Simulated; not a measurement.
# Si: Cu on a Si site, part 2 of 4

Aim: put Cu on a Si site into a supercell of Si, relax it, and see where its spin, its levels and any extra charge sit.

DFT PBE, scalar-relativistic, plane waves, PAW. The steps go on from the part before.

## Step 3: Relaxing the defect cell

Atoms within 3.2 Å of the site are nudged at random by about 0.03 Å and given small starting moments, so that symmetry and spin can break.

The input, input.yaml:

```yaml
crystal:
  lattice:
    - [-1.0e-06, -7.691861, 0.0]
    - [6.1674, 1.922965, 6.288814]
    - [-7.661131, 1.922965, 6.288814]
  atoms:
    - { symbol: Cu, position: [0.2120703264, 0.4939484019, 0.3825508614], spin: 0.5 }
    - { symbol: Si, position: [0.468491, 0.992512, 0.881452] }
    - { symbol: Si, position: [0.718491, 0.492512, 0.381452] }
    - { symbol: Si, position: [0.968491, 0.992512, 0.881452] }
    - { symbol: Si, position: [0.031509, 0.007488, 0.118548] }
    - { symbol: Si, position: [0.2837473666, 0.5056302246, 0.6145105669], spin: 0.5 }
    - { symbol: Si, position: [0.531509, 0.007488, 0.118548] }
    - { symbol: Si, position: [0.781509, 0.507488, 0.618548] }
    - { symbol: Si, position: [0.163349, 0.885698, 0.767698] }
    - { symbol: Si, position: [0.663349, 0.885698, 0.767698] }
    - { symbol: Si, position: [0.4132524104, 0.3911806347, 0.261075479], spin: 0.5 }
    - { symbol: Si, position: [0.9138321965, 0.3902289458, 0.2634784265], spin: 0.5 }
    - { symbol: Si, position: [0.086651, 0.614302, 0.732302] }
    - { symbol: Si, position: [0.586651, 0.614302, 0.732302] }
    - { symbol: Si, position: [0.336651, 0.114302, 0.232302] }
    - { symbol: Si, position: [0.836651, 0.114302, 0.232302] }
    - { symbol: Si, position: [0.014327, 0.241397, 0.815911] }
    - { symbol: Si, position: [0.514327, 0.241397, 0.815911] }
    - { symbol: Si, position: [0.2686058533, 0.7433983155, 0.3168961083], spin: 0.5 }
    - { symbol: Si, position: [0.764327, 0.741397, 0.315911] }
    - { symbol: Si, position: [0.235673, 0.258603, 0.684089] }
    - { symbol: Si, position: [0.735673, 0.258603, 0.684089] }
    - { symbol: Si, position: [0.485673, 0.758603, 0.184089] }
    - { symbol: Si, position: [0.985673, 0.758603, 0.184089] }
    - { symbol: Si, position: [0.146394, 0.019898, 0.565679] }
    - { symbol: Si, position: [0.646394, 0.019898, 0.565679] }
    - { symbol: Si, position: [0.396394, 0.519898, 0.065679] }
    - { symbol: Si, position: [0.896394, 0.519898, 0.065679] }
    - { symbol: Si, position: [0.103606, 0.480102, 0.934321] }
    - { symbol: Si, position: [0.603606, 0.480102, 0.934321] }
    - { symbol: Si, position: [0.353606, 0.980102, 0.434321] }
    - { symbol: Si, position: [0.853606, 0.980102, 0.434321] }
magnetization:
  spin_polarized: true
basis:
  ecutwfc: 420
  fft_grid_basis: typed
kpoints:
  mp_grid: { grid: [2, 2, 1] }
hamiltonian:
  xc: pbe
  pseudopotentials: { kind: paw }
scf:
  occupations: { method: gaussian, width: 0.05 }
output:
  forces: true
  stress: false
  eigenvalues: false
  bader: false
  write_density: false
  volumetric_format: npy
  populations: true
relax:
  adjacent_minimum: "off"
  max_steps: 30
  f_tol: 0.05
```

Command:

```bash
$ dft run input.yaml --threads 4 --pin off --max-ram 10240MiB --backend cpu --events-out ev --progress --plain --runs-dir out
```

Output:

```text
settings of this run that can trade accuracy for cost: output.eigenvalues: false. Do not mix this run's numbers with those of runs without the same settings; the input reference describes each key
Warning: RAYON_NUM_THREADS=4 ignored (pool sized by the plan → 4); use --threads N
Engine: dft, aarch64-unknown-linux-gnu
Pseudopotentials: kind: paw
Pseudopotential: Cu, paw, valence charge 19, recommended cutoff 420 eV (normal), Cu.paw
Pseudopotential: Si, paw, valence charge 4, recommended cutoff 420 eV (normal), Si.paw
Functional definition: PBE
  parameter kappa = 0.804
  parameter beta = 0.06672455060314922
  exchange = pbe_x(kappa = kappa, mu = beta*pi^2/3)
  correlation = pbe_c(beta = beta)
Crystal: 32 atoms, lattice volume = 668.923 Å³
Basis set: ecut = 420 eV, 13067 PW (Γ), exchange–correlation on 108×128×144 points (8 copies of the dense FFT grid, shifted against one another)
Bands: 105, of which v1, the nominal top of the filled ones, is band 72 counted from 1 (71 counted from 0)
Symmetry: 1 space group operations
Space group: P1 (ITA 1), of the structure as read, at distance tolerance 8.7e-5 Å
Magnetic group: BNS 1.1 (UNI 1), of the structure as read, at distance tolerance 8.7e-5 Å
k-points: 4
Non-local potential: Cu, projectors of the file, l = 0: 3, l = 1: 2, l = 2: 3, l = 3: 1
Non-local potential: Si, projectors of the file, l = 0: 2, l = 1: 2, l = 2: 2
PAW form: soft (Blöchl's): semilocal exchange-correlation on the pseudo side does not see the compensation charge
PAW one-centre angular grid: Cu, 590 points (default); XC on 64 Gauss nodes
PAW one-centre angular grid: Si, 110 points (default); XC on 64 Gauss nodes
Initial density: superposition of atomic densities (chi_scale 0.1, normalization cell)
Starting moments: Σ|m| = 2.5 μB on 5 of 32 sites
Initial wavefunctions: pseudopotential atomic-orbital guess
Functional: x = pbe(κ = 0.804, μ = 0.2195149727645171), c = pbe(β = 0.06672455060314922)
SCF iter   1: F=—  HF=-26337.123393 eV  |F-HF|=—  |Δ(HF+E_count)|=         —  Δρ=6.37e-2 (↑6.06e-2 ↓6.37e-2)  dr2=9.80e1  dr2_m=1.03e-1  M=0.965 μB ∫|m|=1.217 μB  β_m=0.30  ethr=3.10e-3  ⟨swp⟩=6.5  Hψ=4086  notcnv=0  defer=49
preconditioner: auto → Resta (q_TF=auto, 2.110 Å⁻¹)  ε∞=5.8  [insulator: Δε(μ)=0.070 eV  Ē_g=7.641 eV  σ=0.050 eV  W_gap=0.67  n_scr=108 (ndim 8)  ℏωp=16.7 eV  f_vac=0.000  D(μ)=5.65/eV (n_scr^D=22)  ε∞_Penn≈5.8]
spin=Collinear: Resta preconditioning applied to the charge; magnetization (m = ρ↑ − ρ↓) channel mixes plain (no charge-response kernel on spin).
SCF iter   2: F=—  HF=-26340.592523 eV  |F-HF|=—  |Δ(HF+E_count)|=    3.47e0  Δρ=4.89e-2 (↑3.18e-2 ↓4.89e-2)  dr2=3.23e1  dr2_m=5.84e-1  M=0.493 μB ∫|m|=0.672 μB  β_m=0.30  ethr=3.10e-3  ⟨swp⟩=4.0  Hψ=2692  notcnv=0  defer=223
SCF iter   3: F=—  HF=-26332.375335 eV  |F-HF|=—  |Δ(HF+E_count)|=    8.22e0  Δρ=2.27e-2 (↑1.45e-2 ↓2.27e-2)  dr2=8.32e0  dr2_m=2.58e-1  M=0.369 μB ∫|m|=0.544 μB  β_m=0.30  ethr=3.10e-3  ⟨swp⟩=3.0  Hψ=1963  notcnv=0  defer=223
SCF iter   4: F=—  HF=-26337.813973 eV  |F-HF|=—  |Δ(HF+E_count)|=    5.44e0  Δρ=9.39e-2 (↑8.53e-2 ↓9.39e-2)  dr2=1.97e2  dr2_m=1.41e-1  M=0.535 μB ∫|m|=0.901 μB  β_m=0.30  ethr=3.10e-3  ⟨swp⟩=4.0  Hψ=1734  notcnv=0  defer=220
SCF iter   5: F=—  HF=-26331.632071 eV  |F-HF|=—  |Δ(HF+E_count)|=    6.18e0  Δρ=2.01e-2 (↑8.75e-3 ↓2.01e-2)  dr2=5.99e0  dr2_m=2.12e-1  M=0.341 μB ∫|m|=0.436 μB  β_m=0.30  ethr=3.10e-3  ⟨swp⟩=3.9  Hψ=2025  notcnv=0  defer=209
SCF iter   6: F=—  HF=-26331.900248 eV  |F-HF|=—  |Δ(HF+E_count)|=   2.68e-1  Δρ=2.06e-2 (↑1.22e-2 ↓2.06e-2)  dr2=6.76e0  dr2_m=1.14e-1  M=0.313 μB ∫|m|=0.394 μB  β_m=0.30  ethr=3.10e-3  ⟨swp⟩=1.4  Hψ=972  notcnv=0  defer=207
SCF iter   7: F=—  HF=-26330.999289 eV  |F-HF|=—  |Δ(HF+E_count)|=   9.01e-1  Δρ=1.02e-2 (↑4.53e-3 ↓1.02e-2)  dr2=1.47e0  dr2_m=5.54e-2  M=0.227 μB ∫|m|=0.304 μB  β_m=0.30  ethr=3.10e-3  ⟨swp⟩=2.8  Hψ=980  notcnv=0  defer=207
SCF iter   8: F=—  HF=-26330.885153 eV  |F-HF|=—  |Δ(HF+E_count)|=   1.14e-1  Δρ=7.11e-3 (↑2.97e-3 ↓7.11e-3)  dr2=6.85e-1  dr2_m=2.97e-2  M=0.199 μB ∫|m|=0.265 μB  β_m=0.30  ethr=1.03e-3  ⟨swp⟩=1.8  Hψ=974  notcnv=0  defer=224
Mixer restart at iter 8: flushing history
spin-set hold released at iteration 8 (site moments contracting): the magnetisation degrees of freedom join the quasi-Newton model from the next iteration; the mixer history was flushed
SCF iter   9: F=—  HF=-26330.819010 eV  |F-HF|=—  |Δ(HF+E_count)|=   6.61e-2  Δρ=3.93e-3 (↑3.93e-3 ↓1.36e-3)  dr2=7.56e-2  dr2_m=1.55e-2  M=0.148 μB ∫|m|=0.210 μB  β_m=0.27  ethr=4.79e-4  ⟨swp⟩=2.8  Hψ=1236  notcnv=0  defer=224
SCF iter  10: F=—  HF=-26330.796916 eV  |F-HF|=—  |Δ(HF+E_count)|=   2.21e-2  Δρ=1.96e-3 (↑1.05e-3 ↓1.96e-3)  dr2=2.95e-2  dr2_m=1.15e-2  M=0.141 μB ∫|m|=0.195 μB  β_m=0.43  ethr=5.29e-5  ⟨swp⟩=2.0  Hψ=1566  notcnv=0  defer=224
SCF iter  11: F=—  HF=-26330.795312 eV  |F-HF|=—  |Δ(HF+E_count)|=   1.60e-3  Δρ=1.05e-3 (↑1.05e-3 ↓3.15e-4)  dr2=5.31e-3  dr2_m=1.45e-3  M=0.082 μB ∫|m|=0.116 μB  β_m=0.69  ethr=2.06e-5  ⟨swp⟩=2.0  Hψ=965  notcnv=0  defer=224
SCF iter  12: F=—  HF=-26330.796899 eV  |F-HF|=—  |Δ(HF+E_count)|=   1.59e-3  Δρ=2.73e-4 (↑1.56e-4 ↓2.73e-4)  dr2=1.27e-3  dr2_m=1.61e-4  M=0.042 μB ∫|m|=0.060 μB  β_m=0.62  ethr=3.71e-6  ⟨swp⟩=2.0  Hψ=1189  notcnv=0  defer=224
SCF iter  13: F=—  HF=-26330.797082 eV  |F-HF|=—  |Δ(HF+E_count)|=   1.83e-4  Δρ=2.07e-4 (↑1.69e-4 ↓2.07e-4)  dr2=6.80e-4  dr2_m=1.93e-5  M=0.027 μB ∫|m|=0.037 μB  β_m=0.76  ethr=8.88e-7  ⟨swp⟩=2.5  Hψ=985  notcnv=0  defer=224
SCF iter  14: F=—  HF=-26330.797095 eV  |F-HF|=—  |Δ(HF+E_count)|=   1.32e-5  Δρ=5.59e-5 (↑4.71e-5 ↓5.59e-5)  dr2=4.03e-5  dr2_m=6.64e-6  M=0.017 μB ∫|m|=0.024 μB  β_m=0.88  ethr=4.37e-8  ⟨swp⟩=3.0  Hψ=2518  notcnv=0
SCF iter  15: F=—  HF=-26330.797139 eV  |F-HF|=—  |Δ(HF+E_count)|=   4.31e-5  Δρ=1.52e-5 (↑1.52e-5 ↓1.29e-5)  dr2=4.62e-6  dr2_m=7.51e-7  M=0.006 μB ∫|m|=0.008 μB  β_m=0.89  ethr=2.82e-8  ⟨swp⟩=4.0  Hψ=2288  notcnv=0
SCF iter  16: F=—  HF=-26330.797142 eV  |F-HF|=—  |Δ(HF+E_count)|=   3.66e-6  Δρ=5.89e-6 (↑5.10e-6 ↓5.89e-6)  dr2=3.11e-7  dr2_m=1.32e-7  M=0.002 μB ∫|m|=0.003 μB  β_m=0.94  ethr=3.23e-9  ⟨swp⟩=3.0  Hψ=1951  notcnv=0
SCF iter  17: F=-26330.797143 eV  HF=-26330.797143 eV  |F-HF|=1.37e-8  |Δ(HF+E_count)|=   6.04e-7  Δρ=2.08e-6 (↑2.08e-6 ↓1.87e-6)  dr2=5.83e-8  dr2_m=1.85e-8  M=0.001 μB ∫|m|=0.001 μB  ethr=2.17e-10  ⟨swp⟩=2.9  Hψ=1451  notcnv=0
WARN: the starting moments were not kept: the SCF closed with an absolute magnetisation of 1.3e-3 μB, where they sum to 2.5 μB in size (5 sites). That is at most 0.1 of that sum. Measured as dr2_m measures the in/out step, that magnetisation stands 4.6e-8 eV from none, at or under the dr2_threshold of 6.3e-5 eV: it is no larger than a step whose dr2_m would equal this threshold. The system may hold no moment; this SCF shows only that its start led to no more than that. To try another start: raise the starting moments (crystal.atoms[].spin, magnetization.per_species, magnetization.initial_magnetization, or on a non-collinear deck that types none of these the spinor_matrix: blocks that start its atoms; where the total moment is fixed, keep their sum and leave initial_magnetization as it is; typed ones take the place of any that the run laid by itself, positive ones on a crystal's lanthanoids without a Hubbard term where scf.initial_density.shell_occupations: [] is typed) or, if the notice of its spin-set hold's release reads "site moments contracting" or "site moments show no strong build", lengthen the hold (scf.mixing.spin_hold: { on: { confirm: 4 } }). Each may lead to a state that holds a moment. A second SCF, from the converged charge density, with the starting moments and any scf.initial_density.shell_occupations laid on it anew, would have followed, and was not run: the deck does not ask for one (magnetization.retry_lost_moments is false, the default). To let it run, set magnetization.retry_lost_moments: true and run the deck again, where that key's refused combinations let it; where memory then withholds it, that run's warning says so.
SCF 1 converged in 17 iterations: F = -26330.797143 eV  dr2 = 5.83e-8
relax step   1: F+E_penalty+E_count = -26330.79714287 eV  Δ(F+E_penalty+E_count) = +0.000e0 eV  max|allowed force component| = 9.014e-1 eV/Å  Δτ_max = 0.0000 Å  (17 SCF iters, dr2 threshold 6.25e-5 eV, accepted)
[... 15 lines left out ...]
relax step   2: F+E_penalty+E_count = -26331.05548887 eV  Δ(F+E_penalty+E_count) = -2.583e-1 eV  max|allowed force component| = 3.656e-1 eV/Å  Δτ_max = 0.1184 Å  (7 SCF iters, dr2 threshold 5.08e-5 eV, accepted)
[... 14 lines left out ...]
relax step   3: F+E_penalty+E_count = -26331.16224147 eV  Δ(F+E_penalty+E_count) = -1.068e-1 eV  max|allowed force component| = 2.693e-1 eV/Å  Δτ_max = 0.2000 Å  (8 SCF iters, dr2 threshold 8.35e-6 eV, accepted)
[... 13 lines left out ...]
relax step   4: F+E_penalty+E_count = -26331.20147383 eV  Δ(F+E_penalty+E_count) = -3.923e-2 eV  max|allowed force component| = 1.219e-1 eV/Å  Δτ_max = 0.1081 Å  (8 SCF iters, dr2 threshold 1.19e-5 eV, accepted)
[... 11 lines left out ...]
relax step   5: F+E_penalty+E_count = -26331.20083493 eV  Δ(F+E_penalty+E_count) = +6.389e-4 eV  max|allowed force component| = 1.943e-1 eV/Å  Δτ_max = 0.0747 Å  (7 SCF iters, dr2 threshold 3.04e-6 eV, rejected (line search))
[... 12 lines left out ...]
relax step   6: F+E_penalty+E_count = -26331.21019383 eV  Δ(F+E_penalty+E_count) = -8.720e-3 eV  max|allowed force component| = 1.152e-2 eV/Å  Δτ_max = 0.0293 Å  (8 SCF iters, accepted)
SCF converged after 8 iterations
Magnetization: -0.0000 μB (71.5000 up, 71.5000 down)
Absolute magnetization: 0.0000 μB (∫|ρ↑−ρ↓|, with the PAW one-centre terms)
Spin contamination: 0.0000 ħ² per cell (⟨S²⟩ above its minimum at these occupations)
Per-site moments (μB) at R_I (Å): [(-9.389599484453482e-7, 0.9472979312819332), (3.951538259155619e-8, 0.970533807061609), (-1.6649555976427713e-8, 0.9650018450253369), (2.973395197713255e-8, 0.9715715434938038), (-1.0794884854178464e-7, 0.9715715434938038), (1.2519297475584355e-6, 0.9472979312819332), (-3.188753111670079e-7, 0.970533807061609), (1.5659829782237074e-7, 0.9652629600559892), (-5.2857673955222217e-8, 0.976474060857348), (-5.586894113396503e-8, 0.9776770618592409), (3.0394402849286884e-7, 0.9625899493008446), (3.611336566131974e-7, 0.9714534308341626), (3.772571927282946e-8, 0.973406813205517), (1.475689889987879e-7, 0.9743759455877387), (-3.1961858426572927e-7, 0.9696684809876088), (-2.0264543989446272e-7, 0.9736442491077898), (1.8830580739596062e-7, 0.9548761940472205), (1.5899361868487322e-7, 0.9599592036268259), (-2.426504956462497e-6, 0.9629672587898099), (-1.3018564498894284e-7, 0.9625034779246339), (2.4949946473619987e-7, 0.9681850171792632), (9.20005617247548e-8, 0.9590320517450267), (6.430623646683568e-7, 0.9548567930123136), (5.92408327677487e-7, 0.9613244350732951), (1.1766469940180777e-7, 0.9635811328626428), (4.0972061740035845e-8, 0.9590668821344169), (7.689905626455259e-8, 0.9548567930123136), (4.148119054566595e-9, 0.9613244350732951), (1.6616137985565132e-7, 0.9548761940472205), (2.119478442067121e-7, 0.9599592036268259), (3.1084977253715074e-8, 0.9628441748308844), (-1.1242288351494784e-9, 0.9625034779246339)]
Free energy (F): -26331.210194 eV
Harris-Foulkes:  -26331.210194 eV  (|F-HF|=4.34e-8)
Internal energy: -26331.210121 eV  (E = F + TS)
E sigma→0 (E₀):  -26331.210158 eV
Entropy (-TS):   -0.000073 eV (-0.002 meV/atom)
Fermi energy:    5.827834 eV
--- Per-component energies (eV) ---
  E_band       = -472.951221
  E_kinetic    = 1541.751779
  E_local      = -8631.173757  (includes V_loc(G=0)·N_el)
  E_nonlocal   = 1186.950122
  E_hartree    = 3754.286720
  E_xc         = -1795.653639
  E_vxc        = -1558.245409  (∫ρ·V_xc dr)
  E_paw        = -17554.188877  (= ΣΔE_a)
  E_vpaw       = -520.828275  (= ΣTr[D̂ρ^β])
  E_aug_tail   = 0.000488  (compensation charges beyond the density's cutoff)
  E_ewald      = -4833.182957
  E_smearing   = -0.000073  (= −TS)
  E_closure    = 0.000000  (closes the sum)
  Σ components = -26331.210194   (vs F -26331.210194, Δ=0.00e0)
--- Forces (eV/Å), atoms counted from 1 ---
  atom   1  Cu     0.00722640     0.00831255    -0.00618975
  atom   2  Si     0.00167420     0.00408916     0.00442391
  atom   3  Si     0.00336592     0.00294303    -0.00108597
  atom   4  Si    -0.00070191    -0.00337798     0.00549252
  atom   5  Si     0.00014398    -0.00052547     0.00132323
  atom   6  Si    -0.00020605    -0.00179720    -0.00206035
  atom   7  Si    -0.00318970     0.00066745    -0.00188041
  atom   8  Si    -0.00050643    -0.00059026    -0.00283049
  atom   9  Si    -0.00179461     0.00162515     0.00063133
  atom  10  Si    -0.00029090    -0.00123950     0.00513657
  atom  11  Si     0.00824758    -0.00482655     0.00428007
  atom  12  Si     0.00168654    -0.01151629     0.00641703
  atom  13  Si    -0.00170654     0.00150405    -0.00048275
  atom  14  Si     0.00089857    -0.00097210    -0.00059680
  atom  15  Si    -0.00097555    -0.00176535    -0.00031716
  atom  16  Si     0.00262628     0.00121550    -0.00045614
  atom  17  Si    -0.00037028    -0.00071480    -0.00101423
  atom  18  Si     0.00041094     0.00023542     0.00220582
  atom  19  Si    -0.00372912     0.00128111     0.00150840
  atom  20  Si    -0.00147494     0.00108335    -0.00172351
  atom  21  Si    -0.00899888     0.00115025    -0.00526222
  atom  22  Si     0.00082819     0.00274266    -0.00148542
  atom  23  Si    -0.00391611    -0.00026844    -0.00066772
  atom  24  Si    -0.00227720     0.00447431     0.00081754
  atom  25  Si     0.00477711    -0.00081702     0.00074745
  atom  26  Si     0.00142320    -0.00341801    -0.00150019
  atom  27  Si    -0.00719974    -0.00280624     0.00063926
  atom  28  Si     0.00243741     0.00274195     0.00336669
  atom  29  Si    -0.00169758    -0.00326225     0.00291476
  atom  30  Si     0.00337645     0.00234816    -0.00199976
  atom  31  Si    -0.00470051    -0.00028717    -0.00629482
  atom  32  Si     0.00466068     0.00176685    -0.00405839
  max |Σ_I F_I| component: 4.74e-5 eV/Å
--- Relaxed structure (6 steps of the walk, 5 accepted, 0 SCFs on fresh bases) ---
  F+E_penalty+E_count = -26331.21019383 eV   max|allowed force component| = 1.152e-2 eV/Å
  atoms:
    - { symbol: Cu, position: [0.21360932026116483, 0.46966255712267346, 0.3848767760671136] }
    - { symbol: Si, position: [0.46578835058112766, 0.9975235958126311, 0.8784495811323534] }
    - { symbol: Si, position: [0.7165656372753247, 0.4853642686520877, 0.3805750806495434] }
    - { symbol: Si, position: [0.973796821256927, 1.0029134492450038, 0.8829814301350105] }
    - { symbol: Si, position: [0.03338123597331354, -0.0020622766792938035, 0.12017804439403074] }
    - { symbol: Si, position: [0.29011839076591156, 0.544210608087894, 0.6128156774154023] }
    - { symbol: Si, position: [0.5253503938878373, -0.008211600368806277, 0.11531833269432207] }
    - { symbol: Si, position: [0.7837840035926089, 0.5123412623926982, 0.6180240418813496] }
    - { symbol: Si, position: [0.16173298422668747, 0.8962283874840138, 0.7641506086475831] }
    - { symbol: Si, position: [0.6693704012981045, 0.8964727127042101, 0.768179332283179] }
    - { symbol: Si, position: [0.4033745891032715, 0.37264212663116714, 0.2663608252917885] }
    - { symbol: Si, position: [0.9145853279689389, 0.37296304503218863, 0.26237738535894867] }
    - { symbol: Si, position: [0.08834051736124016, 0.6266010999786346, 0.7331858571041552] }
    - { symbol: Si, position: [0.5932082472833891, 0.6267411356883543, 0.7340290321798861] }
    - { symbol: Si, position: [0.3390038466567966, 0.1054562614394639, 0.23030133843188855] }
    - { symbol: Si, position: [0.8296217550309349, 0.10455266664110842, 0.2269595579200676] }
    - { symbol: Si, position: [0.020997386052141825, 0.2515811535872136, 0.8093366294615653] }
    - { symbol: Si, position: [0.5098701535597042, 0.2495853158119451, 0.8093236121502358] }
    - { symbol: Si, position: [0.26433275355520447, 0.727222486604524, 0.34066676431723475] }
    - { symbol: Si, position: [0.7622809697046806, 0.7354226023389168, 0.3182695711762706] }
    - { symbol: Si, position: [0.23702374302947707, 0.2783068052313733, 0.6671829209940339] }
    - { symbol: Si, position: [0.7381928692371614, 0.26390661909338486, 0.6844221989018393] }
    - { symbol: Si, position: [0.4768683223169714, 0.7448574567529985, 0.19370682636937334] }
    - { symbol: Si, position: [0.9904052043310332, 0.7478864254350153, 0.19295681849152777] }
    - { symbol: Si, position: [0.14661010029305935, 0.028839469925960648, 0.562150140198386] }
    - { symbol: Si, position: [0.6485137959972631, 0.024433388142042378, 0.5652206500001957] }
    - { symbol: Si, position: [0.39371879078184846, 0.5105403062457724, 0.06814622143698643] }
    - { symbol: Si, position: [0.8941547303658455, 0.512236771597818, 0.06608746568724155] }
    - { symbol: Si, position: [0.10636961459397995, 0.48713588314645434, 0.9329352645048554] }
    - { symbol: Si, position: [0.6030688786025987, 0.4871763428805011, 0.9322864390986598] }
    - { symbol: Si, position: [0.35456159544060056, 0.979859556002673, 0.434297355039007] }
    - { symbol: Si, position: [0.851882422814852, 0.9792036398393777, 0.4314526626859667] }
--- Löwdin populations: 32 sites ---
  site symbol       q [e]    m [muB]
     0     Cu     18.3691    -0.0000
     1     Si      3.9583     0.0000
     2     Si      3.9481    -0.0000
     3     Si      3.9628     0.0000
     4     Si      3.9597    -0.0000
     5     Si      4.0911     0.0000
     6     Si      3.9645    -0.0000
     7     Si      3.9530     0.0000
     8     Si      3.9470    -0.0000
     9     Si      3.9469    -0.0000
    10     Si      4.1491     0.0000
    11     Si      4.1386     0.0000
    12     Si      3.9436    -0.0000
    13     Si      3.9511     0.0000
    14     Si      3.9397    -0.0000
    15     Si      3.9415    -0.0000
    16     Si      3.9623     0.0000
    17     Si      3.9577     0.0000
    18     Si      4.0547    -0.0000
    19     Si      3.9709    -0.0000
    20     Si      3.9906     0.0000
    21     Si      3.9737     0.0000
    22     Si      3.9617     0.0000
    23     Si      3.9598     0.0000
    24     Si      3.9421     0.0000
    25     Si      3.9558     0.0000
    26     Si      3.9481     0.0000
    27     Si      3.9541    -0.0000
    28     Si      3.9446     0.0000
    29     Si      3.9518     0.0000
    30     Si      3.9573     0.0000
    31     Si      3.9564    -0.0000
  spilling = 0.009749 (of n_electrons = 143.000000)
settings of this run that can trade accuracy for cost: output.eigenvalues: false. Do not mix this run's numbers with those of runs without the same settings; the input reference describes each key
```

Run time: 54 s. Hardware: 4 threads of Arm Neoverse V2, shared host; peak memory 2 GiB.

```
step  energy from step 1 (eV)  largest force component (eV/Å)
   1                    0.000                           0.901
   2                   -0.258                           0.366
   3                   -0.365                           0.269
   4                   -0.404                           0.122
   5                   -0.404                           0.194
   6                   -0.413                           0.012
```

(Part 2 of 4 ends here.)
